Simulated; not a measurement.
# CdPd: response to strain

Aim: deform CdPd (zz strain of +1 %) and compute stress, forces and field gradients with LAPW, PAW and all-electron datasets made for the crystal.

Program: an electronic-structure code. Level of theory: DFT PBEsol, scalar-relativistic. These are calculated values, not measurements.

### 1 The starting structure

The structure is tetragonal, space group P4/mmm (No. 123). The conventional cell has a = 3.028 Å, b = 3.028 Å, c = 3.631 Å, α = 90.00°, β = 90.00°, γ = 90.00°. Cd (site symmetry 4/mmm) is surrounded by 8 Pd at 2.81 Å and 4 Cd at 3.03 Å. Around Pd (site symmetry 4/mmm) lie 8 Cd at 2.81 Å and 4 Pd at 3.03 Å.

Coordinates:

```
Cd Pd
1.0
     3.02760    0.00000    0.00000
     0.00000    3.02760    0.00000
     0.00000    0.00000    3.63100
Cd Pd
1 1
Direct
  0.00000 0.00000 0.00000
  0.50000 0.50000 0.50000
```

Atoms are numbered in the order of the input: Cd1, Pd2.

### 2 The deformed structure

Space group P4/mmm before, P4/mmm after.

### 3 All-electron LAPW

input.yaml reads:

```yaml
crystal:
  lattice:
    - [3.0276, 0.0, 0.0]
    - [0.0, 3.0276, 0.0]
    - [0.0, 0.0, 3.66731]
  atoms:
    - { symbol: Cd, position: [0.0, 0.0, 0.0] }
    - { symbol: Pd, position: [0.5, 0.5, 0.5] }
kpoints:
  mp_grid: { grid: [11, 11, 9] }
  band_path:
    path:
      - [0.0, 0.0, 0.0]
      - [0.0, 0.5, 0.0]
      - [0.5, 0.5, 0.0]
      - [0.0, 0.0, 0.0]
      - [0.0, 0.0, 0.5]
      - [0.0, 0.5, 0.5]
      - [0.5, 0.5, 0.5]
      - [0.0, 0.0, 0.5]
      - [0.0, 0.5, 0.0]
    npoints: 5
scf:
  occupations: { method: fermi_dirac, width: 0.05 }
hamiltonian:
  xc: pbesol
  pseudopotentials: { kind: all_electron, lapw: { basis_error: 0.0005 } }
output:
  forces: true
  stress: true
  eigenvalues: true
```

Started as:

```sh
> dft run input.yaml --threads 1 --pin off --max-ram 3072MiB --backend cpu --events-out ev --progress --plain --runs-dir out
```

Output:

```text
LAPW: plane waves up to 8.458 Å⁻¹, error target 5.0e-4 eV per atom; small_component_spin mean_spin; Pd in spheres of 1.406 Å, 28 of its electrons in bands, Dirac shells []; Cd in spheres of 1.412 Å, 20 of its electrons in bands, Dirac shells []
Engine: dft
Pseudopotentials: kind: all_electron
Pseudopotential: Cd, LAPW, valence charge 20, Koelling and Harmon's equation, gaussian nucleus
Pseudopotential: Pd, LAPW, valence charge 28, Koelling and Harmon's equation, gaussian nucleus
Functional definition: PBEsol
  exchange = pbesol_x
  correlation = pbesol_c
Crystal: 2 atoms, lattice volume = 33.616 Å³
Basis set: ecut = 272.54095387571107 eV, 345 PW (Γ), exchange–correlation at level 2
Bands: 29, of which v1, the nominal top of the filled ones, is band 24 counted from 1 (23 counted from 0)
Symmetry: 16 space group operations
Space group: P4/mmm (ITA 123), of the structure as read, at distance tolerance 3.2e-5 Å
k-points: 105 of 1089
Non-local potential: Cd, projectors of the file, none
Non-local potential: Pd, projectors of the file, none
Initial density: superposition of atomic densities (chi_scale 0.1, normalization cell, long waves kept (reshape's long-wave potential 0.00 eV rms))
Initial wavefunctions: plane waves of lowest kinetic energy (no species holds an atomic orbital)
Functional: x = pbesol(κ = 0.804, μ = 0.12345679012345678), c = pbesol(β = 0.046)
iter 1 solved again at ethr=2.05e-3 eV; its pass at ethr=1.00e-1 eV (dr2=9.83e-1 eV) is discarded
SCF iter   1: F=—  HF=-289407.785983 eV  |F-HF|=—  |Δ(HF+E_count)|=         —  Δρ=4.97e-2  dr2=9.85e-1  ethr=2.05e-3  ⟨swp⟩=2.0  Hψ=19968  notcnv=0
preconditioner: auto → Kerker (q_TF=auto, 2.895 Å⁻¹)  [metal: Δε(μ)=0.069 eV  Ē_g=12.648 eV  σ=0.050 eV  W_gap=0.33  n_scr=14 (ndim 8)  ℏωp=30.0 eV  f_vac=0.000  D(μ)=0.43/eV (n_scr^D=0)]
SCF iter   2: F=—  HF=-289407.492439 eV  |F-HF|=—  |Δ(HF+E_count)|=   2.94e-1  Δρ=2.81e-2  dr2=5.12e-1  ethr=2.05e-3  ⟨swp⟩=3.0  Hψ=8984  notcnv=0
iter 3 solved again at ethr=6.84e-5 eV; its pass at ethr=1.07e-3 eV (dr2=3.28e-2 eV) is discarded
SCF iter   3: F=—  HF=-289406.436889 eV  |F-HF|=—  |Δ(HF+E_count)|=    1.06e0  Δρ=1.02e-2  dr2=3.28e-2  ethr=6.84e-5  ⟨swp⟩=2.0  Hψ=15070  notcnv=0
SCF iter   4: F=—  HF=-289406.425466 eV  |F-HF|=—  |Δ(HF+E_count)|=         —  Δρ=5.67e-3  dr2=1.24e-2  ethr=6.84e-5  ⟨swp⟩=2.0  Hψ=8743  notcnv=0
the basis was enlarged: its passes take 86.3 KiB over the memory plan, 1 of 1 planned eigensolver slots
SCF iter   5: F=—  HF=-289406.423421 eV  |F-HF|=—  |Δ(HF+E_count)|=   2.05e-3  Δρ=2.65e-3  dr2=3.13e-3  ethr=2.59e-5  ⟨swp⟩=2.0  Hψ=8721  notcnv=0
SCF iter   6: F=—  HF=-289406.423556 eV  |F-HF|=—  |Δ(HF+E_count)|=   1.35e-4  Δρ=1.05e-3  dr2=5.23e-4  ethr=6.52e-6  ⟨swp⟩=2.0  Hψ=8742  notcnv=0
SCF iter   7: F=—  HF=-289406.423500 eV  |F-HF|=—  |Δ(HF+E_count)|=   5.57e-5  Δρ=3.09e-4  dr2=3.14e-5  ethr=1.09e-6  ⟨swp⟩=2.0  Hψ=8745  notcnv=0
SCF iter   8: F=—  HF=-289406.423493 eV  |F-HF|=—  |Δ(HF+E_count)|=   7.24e-6  Δρ=7.02e-5  dr2=2.22e-6  ethr=6.54e-8  ⟨swp⟩=2.0  Hψ=8742  notcnv=0
SCF iter   9: F=—  HF=-289406.423493 eV  |F-HF|=—  |Δ(HF+E_count)|=   2.10e-7  Δρ=1.86e-5  dr2=1.95e-7  ethr=4.63e-9  ⟨swp⟩=2.0  Hψ=8741  notcnv=0
SCF iter  10: F=—  HF=-289406.423493 eV  |F-HF|=—  |Δ(HF+E_count)|=   2.88e-8  Δρ=1.21e-5  dr2=1.08e-7  ethr=4.07e-10  ⟨swp⟩=2.0  Hψ=8741  notcnv=0
SCF iter  11: F=-289406.423493 eV  HF=-289406.423493 eV  |F-HF|=3.11e-8  |Δ(HF+E_count)|=   3.48e-8  Δρ=4.98e-6  dr2=1.77e-8  ethr=2.24e-10  ⟨swp⟩=2.0  Hψ=8741  notcnv=0
SCF 1 converged in 11 iterations: F = -289406.423493 eV  dr2 = 1.77e-8
NSCF: frozen V_eff on 41 k-points
SCF converged after 11 iterations
Free energy (F): -289406.423493 eV
Harris-Foulkes:  -289406.423493 eV  (|F-HF|=3.11e-8)
Internal energy: -289406.420134 eV  (E = F + TS)
E sigma→0 (E₀):  -289406.421813 eV
Entropy (-TS):   -0.003359 eV (-1.679 meV/atom)
Fermi energy:    19.495382 eV
--- Per-component energies (eV) ---
  E_band       = -3482.255915
  E_kinetic    = 302604.642295
  E_xc         = -7995.016539
  E_electrostatic = -584016.045889  (all electrons and nuclei)
  E_smearing   = -0.003359  (= −TS)
  E_closure    = 0.000000  (closes the sum)
  E_atoms      = -289399.918435  (free atoms, spherical and without spin; not in F)
  Σ components = -289406.423493   (vs F -289406.423493, Δ=0.00e0)
  Basis errors (estimates in eV, not in F): energy 1.3e-4 per atom: plane waves 1.1e-4 (5.5e-5 summed), levels above the bands 2.2e-68, relativity 1.3e-8, radial functions 1.8e-5, core shells 3.1e-7; eigenvalues (radial functions only) 1.9e-6; not estimated: angular momenta, meshes, grids; target (lapw.basis_error) 5.0e-4; muffin-tin radii Pd 1.406 Å, Cd 1.412 Å
--- Forces (eV/Å), atoms counted from 1 ---
  atom   1  Cd     0.00000000     0.00000000     0.00000000
  atom   2  Pd     0.00000000     0.00000000     0.00000000
  max |Σ_I F_I| component: 4.34e-30 eV/Å
--- Stress (GPa, compression-positive) ---
       -2.753225      -0.000000      -0.000000
       -0.000000      -2.753225      -0.000000
       -0.000000      -0.000000      -2.518066
  P = ⅓ Tr σ = -2.6748 GPa (-26.748 kbar)
--- Band table (eV; the first three rows and the last of 105) ---
  k-point 0: bands = ["-304.9836", "-304.9812", "-304.9812", "-304.9651", "-304.9459", "-82.8510", "-64.6334", "-43.9345", "-43.9345", "-43.9103", "-30.4328", "-30.3539", "-30.3539", "10.1903", "10.3526", "10.9396", "11.2368", "11.2368", "11.4906", "15.9999", "16.3905", "17.8079", "17.8079", "18.0969", "22.4268", "27.6596", "27.6596", "28.5108", "34.1615"]
  k-point 1: bands = ["-304.9836", "-304.9812", "-304.9812", "-304.9651", "-304.9459", "-82.8510", "-64.6334", "-43.9345", "-43.9345", "-43.9105", "-30.4338", "-30.3539", "-30.3539", "10.2053", "10.3873", "11.1120", "11.2411", "11.2411", "11.4957", "15.9705", "16.3502", "17.7237", "17.7237", "18.0853", "21.5320", "27.9692", "27.9692", "29.6563", "33.9638"]
  k-point 2: bands = ["-304.9836", "-304.9812", "-304.9812", "-304.9651", "-304.9459", "-82.8510", "-64.6333", "-43.9345", "-43.9345", "-43.9110", "-30.4363", "-30.3539", "-30.3539", "10.2436", "10.4764", "11.2524", "11.2524", "11.5085", "11.6224", "15.8955", "16.1858", "17.5207", "17.5207", "18.0558", "19.8796", "28.8434", "28.8434", "32.0399", "33.6144"]
  k-point 104: bands = ["-304.9836", "-304.9812", "-304.9812", "-304.9651", "-304.9459", "-82.8478", "-64.6237", "-43.9611", "-43.9611", "-43.9074", "-30.4270", "-30.4229", "-30.4229", "10.4332", "10.7126", "10.7244", "11.5775", "11.8844", "15.2617", "15.4659", "15.5713", "17.8524", "18.6099", "22.9514", "23.9345", "24.3991", "24.8707", "26.0064", "26.4774"]
```

Run time: 41 s. Hardware: 1 thread of Intel Xeon Platinum 8488C (Sapphire Rapids), shared host; peak memory 0.59 GiB.

Result: pressure -2.67 GPa; no gap.

### 4 PAW with frozen cores

input.yaml reads:

```yaml
crystal:
  lattice:
    - [3.0276, 0.0, 0.0]
    - [0.0, 3.0276, 0.0]
    - [0.0, 0.0, 3.66731]
  atoms:
    - { symbol: Cd, position: [0.0, 0.0, 0.0] }
    - { symbol: Pd, position: [0.5, 0.5, 0.5] }
kpoints:
  mp_grid: { grid: [11, 11, 9] }
scf:
  occupations: { method: fermi_dirac, width: 0.05 }
hamiltonian:
  xc: pbesol
  pseudopotentials: { kind: paw }
output:
  forces: true
  stress: true
  eigenvalues: true
  efg: { contact_densities: true }
```

Started as:

```sh
> dft run input.yaml --threads 1 --pin off --max-ram 3072MiB --backend cpu --events-out ev --progress --plain --runs-dir out
```

Output:

```text
Pd, Cd: output.efg is read without spin–orbit coupling, which moves field gradients at and beside such atoms by some per cent and up to a factor of two; PAW files take it under magnetization.noncollinear and magnetization.spin_orbit
[... 1 set-up line as earlier in the session ...]
Pseudopotentials: kind: paw
Pseudopotential: Cd, paw, valence charge 20, recommended cutoff 420 eV (normal)
Pseudopotential: Pd, paw, valence charge 18, recommended cutoff 420 eV (normal)
[... 3 set-up lines as earlier in the session ...]
Crystal: 2 atoms, lattice volume = 33.616 Å³
Basis set: ecut = 420 eV, 629 PW (Γ), exchange–correlation on 48×48×50 points (8 copies of the dense FFT grid, shifted against one another)
Bands: 23, of which v1, the nominal top of the filled ones, is band 19 counted from 1 (18 counted from 0)
[... 2 set-up lines as earlier in the session ...]
k-points: 105 of 1089
Non-local potential: Cd, projectors of the file, l = 0: 3, l = 1: 2, l = 2: 2, l = 3: 1
Non-local potential: Pd, projectors of the file, l = 0: 2, l = 1: 2, l = 2: 2, l = 3: 1
PAW form: soft (Blöchl's): semilocal exchange-correlation on the pseudo side does not see the compensation charge
PAW frozen core: Cd, regenerated for the run's functional, and the local potential with it (the file was generated under x = pbe(κ = 0.804, μ = 0.2195149727645171), c = pbe(β = 0.06672455060314922))
PAW frozen core: Pd, regenerated for the run's functional, and the local potential with it (the file was generated under x = pbe(κ = 0.804, μ = 0.2195149727645171), c = pbe(β = 0.06672455060314922))
PAW one-centre angular grid: Cd, 590 points (default); XC on 64 Gauss nodes
PAW one-centre angular grid: Pd, 590 points (default); XC on 64 Gauss nodes
Initial density: superposition of atomic densities (neutral atoms: chi_scale 0, normalization atom), corrected by the library's trained network
Initial wavefunctions: pseudopotential atomic-orbital guess
[... 1 set-up line as earlier in the session ...]
SCF iter   1: F=—  HF=-15091.587141 eV  |F-HF|=—  |Δ(HF+E_count)|=         —  Δρ=1.29e-2  dr2=6.25e-2  ethr=1.77e-3  ⟨swp⟩=5.9  Hψ=9832  notcnv=0
preconditioner: auto → Kerker (q_TF=auto, 2.785 Å⁻¹)  [metal: Δε(μ)=0.070 eV  Ē_g=11.817 eV  σ=0.050 eV  W_gap=0.34  n_scr=14 (ndim 8)  ℏωp=30.0 eV  f_vac=0.000  D(μ)=0.40/eV (n_scr^D=0)]
SCF iter   2: F=—  HF=-15091.574515 eV  |F-HF|=—  |Δ(HF+E_count)|=   1.26e-2  Δρ=2.91e-3  dr2=2.08e-3  ethr=1.65e-4  ⟨swp⟩=2.2  Hψ=4226  notcnv=0  defer=4
SCF iter   3: F=—  HF=-15091.574037 eV  |F-HF|=—  |Δ(HF+E_count)|=   4.78e-4  Δρ=1.33e-3  dr2=4.90e-4  ethr=5.46e-6  ⟨swp⟩=2.1  Hψ=2915  notcnv=0  defer=4
SCF iter   4: F=—  HF=-15091.573904 eV  |F-HF|=—  |Δ(HF+E_count)|=   1.33e-4  Δρ=3.09e-4  dr2=4.33e-5  ethr=1.29e-6  ⟨swp⟩=2.1  Hψ=3885  notcnv=0  defer=4
SCF iter   5: F=—  HF=-15091.573880 eV  |F-HF|=—  |Δ(HF+E_count)|=   2.32e-5  Δρ=1.07e-4  dr2=6.69e-6  ethr=1.14e-7  ⟨swp⟩=2.5  Hψ=3777  notcnv=0  defer=4
SCF iter   6: F=—  HF=-15091.573878 eV  |F-HF|=—  |Δ(HF+E_count)|=   2.10e-6  Δρ=3.30e-5  dr2=4.88e-7  ethr=1.76e-8  ⟨swp⟩=2.3  Hψ=3226  notcnv=0  defer=4
SCF iter   7: F=-15091.573878 eV  HF=-15091.573878 eV  |F-HF|=8.71e-9  |Δ(HF+E_count)|=   1.31e-7  Δρ=6.93e-6  dr2=1.84e-8  ethr=2.63e-10  ⟨swp⟩=5.1  Hψ=9530  notcnv=0
SCF 1 converged in 7 iterations: F = -15091.573878 eV  dr2 = 1.84e-8
SCF converged after 7 iterations
Free energy (F): -15091.573878 eV
Harris-Foulkes:  -15091.573878 eV  (|F-HF|=8.71e-9)
Internal energy: -15091.570516 eV  (E = F + TS)
E sigma→0 (E₀):  -15091.572197 eV
Entropy (-TS):   -0.003362 eV (-1.681 meV/atom)
Fermi energy:    18.025529 eV
--- Per-component energies (eV) ---
  E_band       = -488.466960
  E_kinetic    = 1020.060399
  E_local      = -4449.645137  (includes V_loc(G=0)·N_el)
  E_nonlocal   = 255.359546
  E_hartree    = 1993.781544
  E_xc         = -344.150564
  E_vxc        = -433.575849  (∫ρ·V_xc dr)
  E_paw        = -7698.141386  (= ΣΔE_a)
  E_vpaw       = -868.222823  (= ΣTr[D̂ρ^β])
  E_aug_tail   = 0.000231  (compensation charges beyond the density's cutoff)
  E_ewald      = -5869.479632
  E_core_change = 0.644484  (= ΣΔE_core)
  E_smearing   = -0.003362  (= −TS)
  E_closure    = -0.000000  (closes the sum)
  Σ components = -15091.573878   (vs F -15091.573878, Δ=0.00e0)
--- Forces (eV/Å), atoms counted from 1 ---
  atom   1  Cd    -0.00000000     0.00000000     0.00000000
  atom   2  Pd     0.00000000    -0.00000000    -0.00000000
  max |Σ_I F_I| component: 9.67e-29 eV/Å
--- Stress (GPa, compression-positive) ---
       -2.721840      -0.000000      -0.000000
       -0.000000      -2.721840      -0.000000
       -0.000000      -0.000000      -2.498750
  P = ⅓ Tr σ = -2.6475 GPa (-26.475 kbar)
--- PAW observables at the nuclei: V_zz in 10²¹ V/m², potentials from the cell's mean, atoms counted from 1 ---
  atom   1  Cd V_zz =    -3.921232   η = 0.0000   by run symmetry: allowed
            electrostatic potential = -7714.605293 V   contact ρ = 1034403.460033 e/Å³
  atom   2  Pd V_zz =    +3.830685   η = 0.0000   by run symmetry: allowed
            electrostatic potential = -7253.488379 V   contact ρ = 864329.347179 e/Å³
--- Band table (eV; the first three rows and the last of 105) ---
  k-point 0: bands = ["-84.3239", "-66.1138", "-45.4078", "-45.4078", "-45.3799", "-31.9108", "-31.8297", "-31.8297", "8.7197", "8.8842", "9.4686", "9.7683", "9.7683", "10.0198", "14.5318", "14.9210", "16.3371", "16.3371", "16.6272", "20.9581", "26.1907", "26.1907", "27.0301"]
  k-point 1: bands = ["-84.3239", "-66.1138", "-45.4078", "-45.4078", "-45.3800", "-31.9118", "-31.8297", "-31.8297", "8.7346", "8.9189", "9.6410", "9.7726", "9.7726", "10.0248", "14.5025", "14.8808", "16.2530", "16.2530", "16.6156", "20.0629", "26.5004", "26.5004", "28.1762"]
  k-point 2: bands = ["-84.3239", "-66.1138", "-45.4078", "-45.4078", "-45.3805", "-31.9144", "-31.8297", "-31.8297", "8.7728", "9.0078", "9.7837", "9.7837", "10.0376", "10.1518", "14.4279", "14.7166", "16.0504", "16.0504", "16.5863", "18.4102", "27.3743", "27.3743", "30.5636"]
  k-point 104: bands = ["-84.3207", "-66.1042", "-45.4344", "-45.4344", "-45.3769", "-31.9050", "-31.8986", "-31.8986", "8.9622", "9.2437", "9.2555", "10.1095", "10.4135", "13.7948", "13.9974", "14.1027", "16.3816", "17.1400", "21.4807", "22.4632", "22.9306", "23.4011", "24.5383"]
```

Run time: 5.8 s. Hardware: 1 thread of Intel Xeon Platinum 8488C (Sapphire Rapids), shared host; peak memory 0.45 GiB.

This run gives: pressure -2.65 GPa; no gap; Vzz Cd1 -3.92 (η = 0.00), Pd2 3.83 (η = 0.00) (10²¹ V/m²).

(Part 1 of 2 ends here.)
